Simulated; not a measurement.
# WNH+ (quartet): one geometry, many settings at a displaced geometry (v2), part 2 of 2

Gaussian basis; the settings change from run to run. Earlier steps stand in the parts before.

**6. BCCD on ROHF/def2-SVP**

Input file in.yaml:

```yaml
crystal:
  periodic: [false, false, false]
  atoms:
    - {symbol: W, position_ang: [0.084376, 0.005225, 1.455056]}
    - {symbol: N, position_ang: [-0.080498, 0.013599, -0.214371]}
    - {symbol: H, position_ang: [-0.003878, -0.018825, -1.240685]}
basis:
  gaussian: {orbitals: def2-SVP, point_charges: [{charge: -1.00, position_ang: [4.714, -0.529, 0.683]}]}
total_charge: 1
magnetization: {spin_polarized: false, initial_magnetization: 3}
correlation: {method: bccd, electrons: outside_noble_gas}
```

Launch:

```bash
> dft run in.yaml --threads 1 --pin off --events-out ev --progress --plain --max-ram 2393MiB
```

The log of the run:

```text
Functional definition: HF
  name "HF"
  cite "Fock, Z. Phys. 61, 126 (1930) doi:10.1007/BF01340294"
  parent pbe
  exchange = exact_x
  correlation = 0
512 factors; integrals over basis functions are off by at most 9.6e-4 eV
mean field evaluation 1: about -3286.9824 eV, gradient 6.9e1 eV
mean field evaluation 2: about -3286.9902 eV, gradient 6.9e1 eV
mean field evaluation 4: about -3297.2798 eV, gradient 6.4e0 eV
mean field evaluation 8: about -3297.4357 eV, gradient 2.3e-1 eV
mean field evaluation 16: about -3293.1249 eV, gradient 2.5e0 eV
mean field evaluation 32: about -3297.4248 eV, gradient 7.5e-1 eV
mean field evaluation 64: about -3293.6861 eV, gradient 4.2e-1 eV
mean field evaluation 96: about -3293.7001 eV, gradient 8.3e-3 eV
mean field evaluation 128: about -3295.2299 eV, gradient 2.2e-1 eV
mean field evaluation 160: about -3295.3101 eV, gradient 1.0e0 eV
mean field evaluation 192: about -3295.2217 eV, gradient 2.7e-4 eV
mean field -3297.43645685 eV, -121.1785547066 hartree, gradient 2.9e-6 eV, S^2 3.750000; 4 other end points of the search recorded, 0 dependent functions left out
mean field evaluation 224: about -3298.1101 eV, gradient 1.5e-6 eV
mean field evaluation 256: about -3298.1101 eV, gradient 2.1e-6 eV
mean field evaluation 288: about -3298.1101 eV, gradient 9.2e-5 eV
mean field evaluation 320: about -3298.1101 eV, gradient 1.2e-2 eV
mean field evaluation 352: about -3295.4575 eV, gradient 2.8e0 eV
mean field evaluation 384: about -3298.1059 eV, gradient 4.2e-1 eV
determinant -3297.43645685 eV, -121.1785547066 hartree, with singles and doubles -3305.46691616 eV, -121.4736686430 hartree
determinant -3295.23001823 eV, -121.0974695829 hartree, with singles and doubles -3302.88116454 eV, -121.3786440237 hartree
determinant -3295.22171496 eV, -121.0971644432 hartree, with singles and doubles -3302.88215318 eV, -121.3786803554 hartree
unrestricted determinant -3298.11011249 eV, -121.2033110947 hartree, S^2 4.3169
5 core orbitals not correlated: weight in the atoms' cores, before any rotation towards them, 0.986 or more for the frozen orbitals, at most 0.007 for the correlated occupied ones
reference -3297.43645685 eV, -121.1785547066 hartree; 7, 4 occupied and 39, 42 virtual orbitals, 512 factors
second order -8.16243787 eV of doubles, -0.03895887 eV of singles
cycle   1  -7.92363985 eV  change    1.1e-1 eV  update   4.4e-2
cycle   2  -7.96671369 eV  change   -4.3e-2 eV  update   2.5e-2
cycle   3  -7.99049568 eV  change   -2.4e-2 eV  update   8.5e-3
cycle   4  -7.97470346 eV  change    1.6e-2 eV  update   5.3e-3
cycle   5  -7.97892225 eV  change   -4.2e-3 eV  update   3.1e-3
cycle   6  -7.97718215 eV  change    1.7e-3 eV  update   1.1e-3
cycle   7  -7.97679922 eV  change    3.8e-4 eV  update   4.4e-4
cycle   8  -7.97690465 eV  change   -1.1e-4 eV  update   2.3e-4
cycle   9  -7.97670271 eV  change    2.0e-4 eV  update   1.2e-4
cycle  10  -7.97662996 eV  change    7.3e-5 eV  update   5.3e-5
cycle  11  -7.97662349 eV  change    6.5e-6 eV  update   2.1e-5
cycle  12  -7.97661290 eV  change    1.1e-5 eV  update   9.6e-6
cycle  13  -7.97661064 eV  change    2.3e-6 eV  update   3.3e-6
Total energy: -3305.41306749 eV, -121.4716897410 hartree
```

It took 3.7 s on 1 thread of Intel Xeon 6975P-C, shared host.

From the report: correlation -7.9766 eV; largest double amplitude 0.07.

**7. CCSD/def2-SVPD**

Input file in.yaml:

```yaml
crystal:
  periodic: [false, false, false]
  atoms:
    - {symbol: W, position_ang: [0.084376, 0.005225, 1.455056]}
    - {symbol: N, position_ang: [-0.080498, 0.013599, -0.214371]}
    - {symbol: H, position_ang: [-0.003878, -0.018825, -1.240685]}
basis:
  gaussian: {orbitals: def2-SVPD}
total_charge: 1
magnetization: {spin_polarized: true, initial_magnetization: 3}
hamiltonian: {xc: {name: r2SCAN}}
correlation: {method: ccsd, electrons: outside_noble_gas}
scf: {omitted_lower_state_checks: [cluster_reference]}
```

Same command.

The log of the run:

```text
Functional definition: r2SCAN
  name "r2SCAN"
  cite "Furness, Kaplan, Ning, Perdew & Sun, J. Phys. Chem. Lett. 11, 8208 (2020) doi:10.1021/acs.jpclett.0c02405"
  cite "Furness, Kaplan, Ning, Perdew & Sun, J. Phys. Chem. Lett. 11, 9248 (2020) doi:10.1021/acs.jpclett.0c03077"
  parent r2scan
  parameter k0 = 0.174
  parameter k1 = 0.065
  parameter a1 = 4.9479
  exchange = r2scan_x(k0 = k0, k1 = k1, a1 = a1)
  correlation = r2scan_c
these checks for a lower state are left out or cut short: cluster_reference
593 factors; integrals over basis functions are off by at most 1.1e-3 eV
mean field evaluation 1: about -3296.7313 eV, gradient 7.6e1 eV
mean field evaluation 2: about -3296.7303 eV, gradient 7.6e1 eV
mean field evaluation 4: about -3316.0836 eV, gradient 2.9e1 eV
mean field evaluation 8: about -3321.2391 eV, gradient 4.6e-1 eV
mean field evaluation 16: about -3321.2366 eV, gradient 1.8e-4 eV
mean field evaluation 32: about -3270.6601 eV, gradient 4.1e1 eV
mean field -3321.23662469 eV, -122.0531947424 hartree, gradient 3.5e-6 eV, S^2 3.834058; 0 other end points of the search recorded, 0 dependent functions left out
5 core orbitals not correlated: weight in the atoms' cores, before any rotation towards them, 0.983 or more for the frozen orbitals, at most 0.010 for the correlated occupied ones
reference -3294.38104847 eV, -121.0662705195 hartree; 7, 4 occupied and 51, 54 virtual orbitals, 593 factors
second order -8.91588476 eV of doubles, -0.39869893 eV of singles
cycle   1  -7.52319540 eV  change     1.8e0 eV  update   2.0e-1
cycle   2  -8.22438116 eV  change   -7.0e-1 eV  update   1.1e-1
cycle   3  -8.31432397 eV  change   -9.0e-2 eV  update   2.0e-2
cycle   4  -8.33057119 eV  change   -1.6e-2 eV  update   1.1e-2
cycle   5  -8.34182083 eV  change   -1.1e-2 eV  update   5.4e-3
cycle   6  -8.34005035 eV  change    1.8e-3 eV  update   2.7e-3
cycle   7  -8.33897237 eV  change    1.1e-3 eV  update   1.2e-3
cycle   8  -8.34062958 eV  change   -1.7e-3 eV  update   4.5e-4
cycle   9  -8.34070277 eV  change   -7.3e-5 eV  update   1.4e-4
cycle  10  -8.34053481 eV  change    1.7e-4 eV  update   5.2e-5
cycle  11  -8.34054574 eV  change   -1.1e-5 eV  update   2.3e-5
cycle  12  -8.34056537 eV  change   -2.0e-5 eV  update   1.1e-5
cycle  13  -8.34055790 eV  change    7.5e-6 eV  update   4.4e-6
Total energy: -3302.72160637 eV, -121.3727803691 hartree
Checks for a lower state left out: cluster_reference
```

Wall time 3.8 s (1 thread of Intel Xeon 6975P-C, shared host).

From the report: ⟨S²⟩ of the determinant 3.834 (pure quartet: 3.75); correlation -8.3406 eV; T1 0.013; largest double amplitude 0.06. The orbitals are Kohn-Sham ones, so correlation energy and T1 don't compare with those on Hartree-Fock orbitals.

**8. CCSD(T) on ROHF/def2-SVP**

Input file in.yaml:

```yaml
crystal:
  periodic: [false, false, false]
  atoms:
    - {symbol: W, position_ang: [0.084376, 0.005225, 1.455056]}
    - {symbol: N, position_ang: [-0.080498, 0.013599, -0.214371]}
    - {symbol: H, position_ang: [-0.003878, -0.018825, -1.240685]}
basis:
  gaussian: {orbitals: def2-SVP}
total_charge: 1
magnetization: {spin_polarized: false, initial_magnetization: 3}
correlation: {method: ccsd_t, electrons: valence}
output: {forces: true}
```

The command is unchanged.

The log of the run:

```text
Functional definition: HF
  name "HF"
  cite "Fock, Z. Phys. 61, 126 (1930) doi:10.1007/BF01340294"
  parent pbe
  exchange = exact_x
  correlation = 0
512 factors; integrals over basis functions are off by at most 9.6e-4 eV
mean field evaluation 1: about -3284.0453 eV, gradient 6.9e1 eV
mean field evaluation 2: about -3284.0531 eV, gradient 6.9e1 eV
mean field evaluation 4: about -3294.2542 eV, gradient 6.4e0 eV
mean field evaluation 8: about -3294.4070 eV, gradient 2.2e-1 eV
mean field evaluation 16: about -3284.0397 eV, gradient 6.9e1 eV
mean field evaluation 32: about -3290.6295 eV, gradient 2.5e0 eV
mean field evaluation 64: about -3289.4127 eV, gradient 2.1e0 eV
mean field evaluation 96: about -3289.3412 eV, gradient 2.5e1 eV
mean field evaluation 128: about -3292.1141 eV, gradient 1.9e-2 eV
mean field evaluation 160: about -3292.1619 eV, gradient 5.2e-1 eV
mean field evaluation 192: about -3292.1851 eV, gradient 4.6e-3 eV
mean field evaluation 224: about -3289.7214 eV, gradient 2.3e0 eV
mean field evaluation 256: about -3289.7994 eV, gradient 2.3e0 eV
mean field evaluation 288: about -3291.8260 eV, gradient 1.6e-2 eV
mean field evaluation 320: about -3287.2880 eV, gradient 4.4e0 eV
mean field evaluation 352: about -3289.4073 eV, gradient 3.5e-1 eV
mean field evaluation 384: about -3289.4347 eV, gradient 6.4e-1 eV
mean field evaluation 416: about -3290.6862 eV, gradient 6.6e-1 eV
mean field evaluation 448: about -3290.1747 eV, gradient 3.3e-1 eV
mean field evaluation 480: about -3290.1522 eV, gradient 2.8e-2 eV
mean field evaluation 512: about -3286.1241 eV, gradient 3.3e1 eV
mean field evaluation 544: about -3289.4064 eV, gradient 4.2e-2 eV
mean field evaluation 576: about -3289.9068 eV, gradient 3.3e-2 eV
mean field evaluation 608: about -3289.8043 eV, gradient 7.1e-4 eV
mean field -3294.40737102 eV, -121.0672378554 hartree, gradient 3.9e-6 eV, S^2 3.750000; 9 other end points of the search recorded, 0 dependent functions left out
mean field evaluation 640: about -3294.5371 eV, gradient 2.1e0 eV
mean field evaluation 672: about -3285.7877 eV, gradient 4.5e1 eV
mean field evaluation 704: about -3294.2472 eV, gradient 9.8e0 eV
mean field evaluation 736: about -3289.6997 eV, gradient 1.7e-1 eV
mean field evaluation 768: about -3295.0595 eV, gradient 1.0e0 eV
mean field evaluation 800: about -3293.5113 eV, gradient 7.1e0 eV
mean field evaluation 832: about -3289.6003 eV, gradient 2.1e0 eV
determinant -3294.40737102 eV, -121.0672378554 hartree, with singles and doubles -3305.76815091 eV, -121.4847388157 hartree
determinant -3292.18512153 eV, -120.9855716928 hartree, with singles and doubles -3303.14932118 eV, -121.3884985984 hartree
determinant -3292.17271868 eV, -120.9851158965 hartree, with singles and doubles -3303.13520066 eV, -121.3879796787 hartree
determinant -3292.13043833 eV, -120.9835621225 hartree, with singles and doubles -3303.08405860 eV, -121.3861002427 hartree
determinant -3292.11414966 eV, -120.9829635250 hartree, with singles and doubles -3303.06804056 eV, -121.3855115905 hartree
determinant -3291.82597016 eV, -120.9723731237 hartree, with singles and doubles -3302.57739920 eV, -121.3674808532 hartree
determinant -3290.70250987 eV, -120.9310867193 hartree, with singles and doubles -3301.10050700 eV, -121.3132060660 hartree
unrestricted determinant -3295.09112885 eV, -121.0923654922 hartree, S^2 4.3254
1 core orbitals not correlated: weight in the atoms' cores, before any rotation towards them, 1.000 or more for the frozen orbitals, at most 0.000 for the correlated occupied ones
reference -3294.40737102 eV, -121.0672378554 hartree; 11, 8 occupied and 39, 42 virtual orbitals, 512 factors
second order -11.70432543 eV of doubles, -0.11509554 eV of singles
cycle   1  -11.36017369 eV  change    6.1e-4 eV  update   2.4e-3
cycle   2  -11.36168164 eV  change   -1.5e-3 eV  update   1.6e-3
cycle   3  -11.36048616 eV  change    1.2e-3 eV  update   9.5e-4
cycle   4  -11.36134110 eV  change   -8.5e-4 eV  update   3.0e-4
cycle   5  -11.36173078 eV  change   -3.9e-4 eV  update   1.7e-4
cycle   6  -11.36193647 eV  change   -2.1e-4 eV  update   4.6e-5
cycle   7  -11.36192944 eV  change    7.0e-6 eV  update   2.5e-5
cycle   8  -11.36194268 eV  change   -1.3e-5 eV  update   1.4e-5
cycle   9  -11.36192108 eV  change    2.2e-5 eV  update   7.1e-6
cycle  10  -11.36191693 eV  change    4.1e-6 eV  update   3.3e-6
cycle  11  -11.36192151 eV  change   -4.6e-6 eV  update   1.5e-6
cycle  12  -11.36191961 eV  change    1.9e-6 eV  update   8.4e-7
perturbative correction -0.57424152 eV, -0.0211029865 hartree
the calculation of the forces begins
Total energy: -3306.34353215 eV, -121.5058836863 hartree
Atom 0 at     0.084376     0.005225     1.455056 Å, force     0.040921     0.024870     2.116414 eV/Å
Atom 1 at    -0.080498     0.013599    -0.214371 Å, force     0.238347    -0.085062    -2.194573 eV/Å
Atom 2 at    -0.003878    -0.018825    -1.240685 Å, force    -0.279268     0.060192     0.078160 eV/Å
Dipole moment:     0.080211    -0.014801     0.134642 e Å
```

Wall time 14 s (1 thread of Intel Xeon 6975P-C, shared host); peak memory 0.27 GiB.

From the report: correlation -11.9362 eV; T1 0.034; largest double amplitude 0.06.

**9. The runs in one table**

```csv
level,correlated,functions,energy (eV),time
MP2 on UHF/def2-mTZVP,outside noble gas,58,-3302.3524,1.2 s
MP2 on UHF/def2-SVP,valence,51,-3305.3695,1.4 s
BCCD(T) on ROHF/def2-SVP,outside noble gas,51,-3302.9114,8.5 s
CCSD(T)/def2-SVPD (on PBE orbitals),outside noble gas,63,-3303.1985,9.5 s
BCCD on ROHF/def2-SVP (beside a point charge),outside noble gas,51,-3305.4131,3.7 s
CCSD/def2-SVPD (on r2SCAN orbitals),outside noble gas,63,-3302.7216,3.8 s
CCSD(T) on ROHF/def2-SVP,valence,51,-3306.3435,14 s
```

**10. Outcome**

What follows sums up all 2 parts.

| quantity | value |
| --- | --- |
| runs | 7 |
| quickest | MP2 on UHF/def2-mTZVP, 1.2 s |
| slowest | CCSD(T) on ROHF/def2-SVP, 14 s |

**Reading.** Total energies in different bases, with other cores or another treatment of relativity can't be set against each other. CCSD(T) on ROHF/def2-SVP took 12 times as long as MP2 on UHF/def2-mTZVP; the jobs differ in more than the method.
